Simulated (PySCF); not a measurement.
**CdGe (triplet): basis, grid and Hamiltonian**

Aim: see how much the energy and properties of CdGe (triplet) depend on the numerical set-up.

Method: method and basis as typed in the scripts; program: PySCF 2.14.0.

2 further runs of the same task are left out: 1 for a known fault of the program, 1 that didn't finish.

**1. Where the work starts**

CdGe (triplet): 2 atoms, charge 0, spin multiplicity 3.

Bond lengths: Cd1–Ge2 2.560 Å.

**2. Base script**

input.py

```python
from pyscf import gto, dft
from pyscf.geomopt.geometric_solver import optimize

mol = gto.M(
    atom='Cd 0 0 0; Ge 0 0 2.56',
    basis='lanl2dz',
    ecp={'Cd': 'lanl2dz', 'Ge': 'lanl2dz'},
    charge=0,
    spin=2,
    symmetry=True,
    verbose=4,
)
mf = dft.UKS(mol, xc='b3lyp')
mf.kernel()
g = mf.nuc_grad_method()
g.grid_response = True
mol_eq = optimize(g.as_scanner(), maxsteps=30)
print('optimised geometry (angstrom)')
print(mol_eq.tostring('raw'))
print('orbital energies (hartree):', [e[max(0, n-3):n+3].round(4) for e, n in zip(mf.mo_energy, mol.nelec)])
```

On the command line:

```bash
OMP_NUM_THREADS=1 python input.py
```

Log:

```text
[lines on the frontier levels of each cycle are left out]
PySCF version 2.14.0

[INPUT] verbose = 4
[INPUT] num. atoms = 2
[INPUT] num. electrons = 16
[INPUT] charge = 0
[INPUT] spin (= nelec alpha-beta = 2S) = 2
[INPUT] symmetry True subgroup None
[INPUT] Mole.unit = angstrom
[INPUT] Symbol           X                Y                Z      unit          X                Y                Z       unit  Magmom
[INPUT]  1 Cd     0.000000000000   0.000000000000   0.000000000000 AA    0.000000000000   0.000000000000   0.000000000000 Bohr   0.0
[INPUT]  2 Ge     0.000000000000   0.000000000000   2.560000000000 AA    0.000000000000   0.000000000000   4.837698878887 Bohr   0.0

nuclear repulsion = 9.92207270475
point group symmetry = Coov
symmetry origin: [0.         0.         1.93507955]
symmetry axis x: [1. 0. 0.]
symmetry axis y: [0. 1. 0.]
symmetry axis z: [0. 0. 1.]
num. orbitals of irrep A1 = 10
num. orbitals of irrep E1x = 6
num. orbitals of irrep E1y = 6
num. orbitals of irrep E2x = 2
num. orbitals of irrep E2y = 2
number of shells = 10
number of NR pGTOs = 44
number of NR cGTOs = 26
basis = lanl2dz
ecp = {'Cd': 'lanl2dz', 'Ge': 'lanl2dz'}

******** <class 'pyscf.dft.uks_symm.SymAdaptedUKS'> ********
method = SymAdaptedUKS
initial guess = minao
damping factor = 0
level_shift factor = 0
DIIS = <class 'pyscf.scf.diis.CDIIS'>
diis_start_cycle = 1
diis_space = 8
diis_damp = 0
SCF conv_tol = 1e-09
SCF conv_tol_grad = None
SCF max_cycles = 50
direct_scf = True
direct_scf_tol = 1e-13
number electrons alpha = 9  beta = 7
XC library pyscf.dft.libxc version 7.0.0
    S. Lehtola, C. Steigemann, M. J.T. Oliveira, and M. A.L. Marques.,  SoftwareX 7, 1–5 (2018)
XC functionals = b3lyp
    P. J. Stephens, F. J. Devlin, C. F. Chabalowski, and M. J. Frisch.,  J. Phys. Chem. 98, 11623 (1994)
radial grids:
    Treutler-Ahlrichs [JCP 102, 346 (1995); DOI:10.1063/1.469408] (M4) radial grids

becke partition: Becke, JCP 88, 2547 (1988); DOI:10.1063/1.454033
pruning grids: <function nwchem_prune>
grids dens level: 3
symmetrized grids: True
atomic radii adjust function: <function treutler_atomic_radii_adjust>
small_rho_cutoff = 0
Freeze 0 electrons in irreps []
    16 free electrons in irreps A1 E1x E1y E2x E2y
Set gradient conv threshold to 3.16228e-05
tot grids = 43032
init E= -38.0274508420525

cycle= 1 E= -51.2327198113338  delta_E= -13.2  |g|= 1.02  |ddm|= 2.89
cycle= 2 E= -51.558422532246  delta_E= -0.326  |g|= 0.507  |ddm|= 1.65
cycle= 3 E= -51.7272142791066  delta_E= -0.169  |g|= 0.174  |ddm|= 0.878
cycle= 4 E= -51.7769803679589  delta_E= -0.0498  |g|= 0.0192  |ddm|= 0.352
cycle= 5 E= -51.7778657335714  delta_E= -0.000885  |g|= 0.00336  |ddm|= 0.0567
cycle= 6 E= -51.777923882683  delta_E= -5.81e-05  |g|= 0.00135  |ddm|= 0.0161
cycle= 7 E= -51.7779382098556  delta_E= -1.43e-05  |g|= 0.000691  |ddm|= 0.00897
cycle= 8 E= -51.7779429479641  delta_E= -4.74e-06  |g|= 0.000196  |ddm|= 0.00684
cycle= 9 E= -51.7779433210535  delta_E= -3.73e-07  |g|= 1.73e-05  |ddm|= 0.00237
cycle= 10 E= -51.777943321656  delta_E= -6.03e-10  |g|= 2.42e-06  |ddm|= 6e-05
Extra cycle  E= -51.7779433216535  delta_E= 2.49e-12  |g|= 3.01e-06  |ddm|= 1.09e-05
converged SCF energy = -51.7779433216535  <S^2> = 2.0153653  2S+1 = 3.0102261
Create scanner for <class 'pyscf.grad.uks.Gradients'>
Create scanner for <class 'pyscf.dft.uks_symm.SymAdaptedUKS'>
input.py

Current date and time:

#|     Arguments passed to driver run_optimizer():      |#
logIni                    <dir>
maxiter                   30
----------------------------------------------------------
Custom engine selected.
Bonds will be generated from interatomic distances less than 1.20 times sum of covalent radii
6 internal coordinates being used (instead of 6 Cartesians)
Internal coordinate system (atoms numbered from 1):
Distance 1-2
Translation-X 1-2
Translation-Y 1-2
Translation-Z 1-2
Rotation-A 1-2
Rotation-B 1-2
Rotation-C 1-2
> ===== Optimization Info: ====
> Job type: Energy minimization
> Maximum number of optimization cycles: 30
> Initial / maximum trust radius (Angstrom): 0.100 / 0.300
> Convergence Criteria:
> Will converge when all 5 criteria are reached:
>  |Delta-E| < 1.00e-06
>  RMS-Grad  < 3.00e-04
>  Max-Grad  < 4.50e-04
>  RMS-Disp  < 1.20e-03
>  Max-Disp  < 1.80e-03
> === End Optimization Info ===

Geometry optimization cycle 1
Cartesian coordinates (Angstrom)
 Atom        New coordinates             dX        dY        dZ
  Cd   0.000000   0.000000   0.000000    0.000000  0.000000  0.000000
  Ge   0.000000   0.000000   2.560000    0.000000  0.000000  0.000000

WARN: Mole.unit (angstrom) is changed to Bohr

New geometry
   1 Cd     0.000000000000   0.000000000000   0.000000000000 AA    0.000000000000   0.000000000000   0.000000000000 Bohr
   2 Ge     0.000000000000   0.000000000000   2.560000000000 AA    0.000000000000   0.000000000000   4.837698878887 Bohr

******** <class 'pyscf.scf.hf.SymAdaptedUKS_Scanner'> ********
method = SymAdaptedUKS_Scanner
initial guess = minao
damping factor = 0
level_shift factor = 0
DIIS = <class 'pyscf.scf.diis.CDIIS'>
diis_start_cycle = 1
diis_space = 8
diis_damp = 0
SCF conv_tol = 1e-09
SCF conv_tol_grad = None
SCF max_cycles = 50
direct_scf = True
direct_scf_tol = 1e-13
number electrons alpha = 9  beta = 7
XC library pyscf.dft.libxc version 7.0.0
    S. Lehtola, C. Steigemann, M. J.T. Oliveira, and M. A.L. Marques.,  SoftwareX 7, 1–5 (2018)
XC functionals = b3lyp
    P. J. Stephens, F. J. Devlin, C. F. Chabalowski, and M. J. Frisch.,  J. Phys. Chem. 98, 11623 (1994)
radial grids:
    Treutler-Ahlrichs [JCP 102, 346 (1995); DOI:10.1063/1.469408] (M4) radial grids

becke partition: Becke, JCP 88, 2547 (1988); DOI:10.1063/1.454033
pruning grids: <function nwchem_prune>
grids dens level: 3
symmetrized grids: True
atomic radii adjust function: <function treutler_atomic_radii_adjust>
small_rho_cutoff = 0
Freeze 0 electrons in irreps []
    16 free electrons in irreps A1 E1x E1y E2x E2y
Set gradient conv threshold to 3.16228e-05
tot grids = 43032
init E= -51.7779433216535
cycle= 1 E= -51.7779433216201  delta_E= 3.35e-11  |g|= 5.44e-06  |ddm|= 1.64e-05
Extra cycle  E= -51.777943321513  delta_E= 1.07e-10  |g|= 9.62e-06  |ddm|= 2.88e-05
converged SCF energy = -51.777943321513  <S^2> = 2.0153654  2S+1 = 3.0102262

******** <class 'pyscf.grad.rhf.Gradients_Scanner'> for <class 'pyscf.scf.hf.SymAdaptedUKS_Scanner'> ********
unit = Eh/Bohr
grid_response = True
--------------- SymAdaptedUKS_Scanner gradients ---------------
         x                y                z
0 Cd     0.0000000000     0.0000000000     0.0224397553
1 Ge     0.0000000000     0.0000000000    -0.0224397553
----------------------------------------------
[... 174 lines left out ...]
tot grids = 43032
init E= -51.7787238204802
cycle= 1 E= -51.7827553620782  delta_E= -0.00403  |g|= 0.00278  |ddm|= 0.0193
cycle= 2 E= -51.7827564997533  delta_E= -1.14e-06  |g|= 0.00265  |ddm|= 0.0109
cycle= 3 E= -51.7827657094718  delta_E= -9.21e-06  |g|= 0.0007  |ddm|= 0.00619
cycle= 4 E= -51.7827665428506  delta_E= -8.33e-07  |g|= 6.97e-05  |ddm|= 0.00144
cycle= 5 E= -51.7827665599954  delta_E= -1.71e-08  |g|= 2.83e-05  |ddm|= 0.000293
cycle= 6 E= -51.7827665626905  delta_E= -2.7e-09  |g|= 9.39e-06  |ddm|= 9.92e-05
cycle= 7 E= -51.7827665632151  delta_E= -5.25e-10  |g|= 4.12e-06  |ddm|= 5.01e-05
Extra cycle  E= -51.7827665633275  delta_E= -1.12e-10  |g|= 2.61e-06  |ddm|= 2.08e-05
converged SCF energy = -51.7827665633275  <S^2> = 2.0134648  2S+1 = 3.0089632

******** <class 'pyscf.grad.rhf.Gradients_Scanner'> for <class 'pyscf.scf.hf.SymAdaptedUKS_Scanner'> ********
unit = Eh/Bohr
grid_response = True
--------------- SymAdaptedUKS_Scanner gradients ---------------
         x                y                z
0 Cd     0.0000000000     0.0000000000     0.0006096117
1 Ge     0.0000000000     0.0000000000    -0.0006096117
----------------------------------------------
cycle 4: E = -51.7827665633  dE = -0.000131392  norm(grad) = 0.000862121
Step    3 : Displace = 2.111e-02/2.111e-02 (rms/max) Trust = 2.000e-01 (+) Grad = 6.096e-04/6.096e-04 (rms/max) E (change) = -51.7827665633 (-1.314e-04) Quality = 1.198
Hessian Eigenvalues: 2.68235e-02 5.00000e-02 5.00000e-02 ... 5.00000e-02 5.00000e-02 5.00000e-02

Geometry optimization cycle 5
Cartesian coordinates (Angstrom)
 Atom        New coordinates             dX        dY        dZ
  Cd   0.000000   0.000000  -0.137888    0.000000  0.000000 -0.006013
  Ge   0.000000   0.000000   2.697888    0.000000  0.000000  0.006013
New geometry
   1 Cd     0.000000000000   0.000000000000  -0.137888058864 AA    0.000000000000   0.000000000000  -0.260570667100 Bohr
   2 Ge     0.000000000000   0.000000000000   2.697888058864 AA    0.000000000000   0.000000000000   5.098269545987 Bohr

******** <class 'pyscf.scf.hf.SymAdaptedUKS_Scanner'> ********
method = SymAdaptedUKS_Scanner
initial guess = minao
damping factor = 0
level_shift factor = 0
DIIS = <class 'pyscf.scf.diis.CDIIS'>
diis_start_cycle = 1
diis_space = 8
diis_damp = 0
SCF conv_tol = 1e-09
SCF conv_tol_grad = None
SCF max_cycles = 50
direct_scf = True
direct_scf_tol = 1e-13
number electrons alpha = 9  beta = 7
XC library pyscf.dft.libxc version 7.0.0
    S. Lehtola, C. Steigemann, M. J.T. Oliveira, and M. A.L. Marques.,  SoftwareX 7, 1–5 (2018)
XC functionals = b3lyp
    P. J. Stephens, F. J. Devlin, C. F. Chabalowski, and M. J. Frisch.,  J. Phys. Chem. 98, 11623 (1994)
radial grids:
    Treutler-Ahlrichs [JCP 102, 346 (1995); DOI:10.1063/1.469408] (M4) radial grids

becke partition: Becke, JCP 88, 2547 (1988); DOI:10.1063/1.454033
pruning grids: <function nwchem_prune>
grids dens level: 3
symmetrized grids: True
atomic radii adjust function: <function treutler_atomic_radii_adjust>
small_rho_cutoff = 0
Freeze 0 electrons in irreps []
    16 free electrons in irreps A1 E1x E1y E2x E2y
Set gradient conv threshold to 3.16228e-05
tot grids = 43032
init E= -51.7816764904848
cycle= 1 E= -51.7827733444428  delta_E= -0.0011  |g|= 0.000769  |ddm|= 0.00541
cycle= 2 E= -51.7827734046698  delta_E= -6.02e-08  |g|= 0.000744  |ddm|= 0.00304
cycle= 3 E= -51.7827741499814  delta_E= -7.45e-07  |g|= 0.000191  |ddm|= 0.00174
cycle= 4 E= -51.7827742123965  delta_E= -6.24e-08  |g|= 1.91e-05  |ddm|= 0.000392
cycle= 5 E= -51.7827742137748  delta_E= -1.38e-09  |g|= 8.12e-06  |ddm|= 8.27e-05
cycle= 6 E= -51.7827742140218  delta_E= -2.47e-10  |g|= 3.35e-06  |ddm|= 3.06e-05
Extra cycle  E= -51.7827742140659  delta_E= -4.41e-11  |g|= 2.13e-06  |ddm|= 1.35e-05
converged SCF energy = -51.7827742140659  <S^2> = 2.0133219  2S+1 = 3.0088682

******** <class 'pyscf.grad.rhf.Gradients_Scanner'> for <class 'pyscf.scf.hf.SymAdaptedUKS_Scanner'> ********
unit = Eh/Bohr
grid_response = True
--------------- SymAdaptedUKS_Scanner gradients ---------------
         x                y                z
0 Cd     0.0000000000     0.0000000000     0.0000690794
1 Ge     0.0000000000     0.0000000000    -0.0000690794
----------------------------------------------
cycle 5: E = -51.7827742141  dE = -7.65074e-06  norm(grad) = 9.76931e-05
Step    4 : Displace = 6.013e-03/6.013e-03 (rms/max) Trust = 2.828e-01 (+) Grad = 6.908e-05/6.908e-05 (rms/max) E (change) = -51.7827742141 (-7.651e-06) Quality = 1.104
Hessian Eigenvalues: 2.37840e-02 5.00000e-02 5.00000e-02 ... 5.00000e-02 5.00000e-02 5.00000e-02

Geometry optimization cycle 6
Cartesian coordinates (Angstrom)
 Atom        New coordinates             dX        dY        dZ
  Cd   0.000000   0.000000  -0.138657    0.000000  0.000000 -0.000768
  Ge   0.000000   0.000000   2.698657    0.000000  0.000000  0.000768
New geometry
   1 Cd     0.000000000000   0.000000000000  -0.138656544049 AA    0.000000000000   0.000000000000  -0.262022893630 Bohr
   2 Ge     0.000000000000   0.000000000000   2.698656544049 AA    0.000000000000   0.000000000000   5.099721772517 Bohr

******** <class 'pyscf.scf.hf.SymAdaptedUKS_Scanner'> ********
method = SymAdaptedUKS_Scanner
initial guess = minao
damping factor = 0
level_shift factor = 0
DIIS = <class 'pyscf.scf.diis.CDIIS'>
diis_start_cycle = 1
diis_space = 8
diis_damp = 0
SCF conv_tol = 1e-09
SCF conv_tol_grad = None
SCF max_cycles = 50
direct_scf = True
direct_scf_tol = 1e-13
number electrons alpha = 9  beta = 7
XC library pyscf.dft.libxc version 7.0.0
    S. Lehtola, C. Steigemann, M. J.T. Oliveira, and M. A.L. Marques.,  SoftwareX 7, 1–5 (2018)
XC functionals = b3lyp
    P. J. Stephens, F. J. Devlin, C. F. Chabalowski, and M. J. Frisch.,  J. Phys. Chem. 98, 11623 (1994)
radial grids:
    Treutler-Ahlrichs [JCP 102, 346 (1995); DOI:10.1063/1.469408] (M4) radial grids

becke partition: Becke, JCP 88, 2547 (1988); DOI:10.1063/1.454033
pruning grids: <function nwchem_prune>
grids dens level: 3
symmetrized grids: True
atomic radii adjust function: <function treutler_atomic_radii_adjust>
small_rho_cutoff = 0
Freeze 0 electrons in irreps []
    16 free electrons in irreps A1 E1x E1y E2x E2y
Set gradient conv threshold to 3.16228e-05
tot grids = 43032
init E= -51.7826358740927
cycle= 1 E= -51.7827743024434  delta_E= -0.000138  |g|= 9.69e-05  |ddm|= 0.000687
cycle= 2 E= -51.7827743037613  delta_E= -1.32e-09  |g|= 9.23e-05  |ddm|= 0.000379
cycle= 3 E= -51.7827743151696  delta_E= -1.14e-08  |g|= 2.44e-05  |ddm|= 0.000217
cycle= 4 E= -51.7827743161779  delta_E= -1.01e-09  |g|= 2.96e-06  |ddm|= 4.94e-05
cycle= 5 E= -51.782774316203  delta_E= -2.51e-11  |g|= 1.79e-06  |ddm|= 1.11e-05
Extra cycle  E= -51.7827743162047  delta_E= -1.71e-12  |g|= 1.96e-06  |ddm|= 6.49e-06
converged SCF energy = -51.7827743162047  <S^2> = 2.0132998  2S+1 = 3.0088535

******** <class 'pyscf.grad.rhf.Gradients_Scanner'> for <class 'pyscf.scf.hf.SymAdaptedUKS_Scanner'> ********
unit = Eh/Bohr
grid_response = True
--------------- SymAdaptedUKS_Scanner gradients ---------------
         x                y                z
0 Cd     0.0000000000     0.0000000000     0.0000019383
1 Ge     0.0000000000     0.0000000000    -0.0000019383
----------------------------------------------
cycle 6: E = -51.7827743162  dE = -1.02139e-07  norm(grad) = 2.7411e-06
Step    5 : Displace = 7.685e-04/7.685e-04 (rms/max) Trust = 3.000e-01 (+) Grad = 1.938e-06/1.938e-06 (rms/max) E (change) = -51.7827743162 (-1.021e-07) Quality = 1.018
Hessian Eigenvalues: 2.37840e-02 5.00000e-02 5.00000e-02 ... 5.00000e-02 5.00000e-02 5.00000e-02
Converged! =D

    #| If this code has benefited your research, please support us by citing: |#
    #| Wang, L.-P.; Song, C.C. (2016) "Geometry optimization made simple with |#
    #| translation and rotation coordinates", J. Chem, Phys. 144, 214108.     |#
    #|                                     |#
optimised geometry (angstrom)
Cd          0.00000000        0.00000000       -0.13865654
Ge          0.00000000        0.00000000        2.69865654
orbital energies (hartree): [array([-0.2559, -0.1809, -0.1809, -0.1091, -0.027 , -0.027 ]), array([-0.6508, -0.4078, -0.2421, -0.0962, -0.0881, -0.0881])]
```

Run time: 20 s. Hardware: 1 thread of Intel Xeon Platinum 8488C, shared host; peak memory 0.24 GiB.

Base result: at the starting geometry E(SCF) = -51.777943 Eh, 10 cycles, ⟨S²⟩ = 2.015, optimised bond 2.837 Å in 6 steps; the optimisation lowers the energy by 0.131 eV.

The triplet is typed in the script; nothing here shows that it is the ground state.

Relaxation path:

```tsv
step	energy from step 1 (hartree)
1	0.000000
2	-0.003959
3	-0.004692
4	-0.004823
5	-0.004831
6	-0.004831
```

The bond:

```tsv
bond	before (Å)	after (Å)	change (Å)
Cd1–Ge2	2.560	2.837	+0.277
```

(Continued in part 2 of 3.)
